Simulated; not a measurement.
Write the native input for the program that does the following.

* Task: band structure
* Functional: PBEsol
* Potentials or basis: all-electron PAW datasets made for the crystal
* Cutoff: 280 eV (chosen from the basis error)
* k mesh: 7 × 7 × 10
* Occupations: fermi-dirac, width 0.05 eV
* Spin: no spin polarisation

NbAu2:

```
Au Nb
1.0
     4.61000    0.00000    0.00000
    -2.30500    3.99238    0.00000
     0.00000    0.00000    2.72000
Au Nb
2 1
Direct
  0.66667 0.33333 0.50000
  0.33333 0.66667 0.50000
  0.00000 0.00000 0.00000
```

One way to write it, as run:

input.yaml

```yaml
crystal:
  lattice:
    - [4.61, 0.0, 0.0]
    - [-2.305, 3.9923771114, 0.0]
    - [0.0, 0.0, 2.72]
  atoms:
    - { symbol: Au, position: [0.6666666667, 0.3333333333, 0.5] }
    - { symbol: Au, position: [0.3333333333, 0.6666666667, 0.5] }
    - { symbol: Nb, position: [0.0, 0.0, 0.0] }
kpoints:
  mp_grid: { grid: [7, 7, 10] }
  band_path:
    path:
      - [0.0, 0.0, 0.0]
      - [0.5, 0.0, 0.0]
      - [0.3333333333, 0.3333333333, 0.0]
      - [0.0, 0.0, 0.0]
      - [0.0, 0.0, 0.5]
      - [0.5, 0.0, 0.5]
      - [0.3333333333, 0.3333333333, 0.5]
      - [0.0, 0.0, 0.5]
    npoints: 10
scf:
  occupations: { method: fermi_dirac, width: 0.05 }
hamiltonian:
  xc: pbesol
  pseudopotentials: { kind: all_electron, datasets: crystal }
output:
  forces: true
  stress: true
  eigenvalues: true
```

Potentials or basis: all-electron PAW datasets made for the crystal.

Command:

```bash
$ dft run input.yaml --threads 2 --pin off --max-ram 8192MiB --backend cpu --events-out ev --progress --plain --runs-dir out
```

Results of the run:

```yaml
Pressure: 1.7 GPa
Band_gap_along_the_path: none (metal or under the smearing width)
```

Caveat: spin-orbit coupling is left out, which moves the levels of the heavy elements.

It took 20 s on 2 threads of AMD EPYC 7R43 64-Core Processor (Zen 3), on a shared host, peak memory 0.71 GiB.
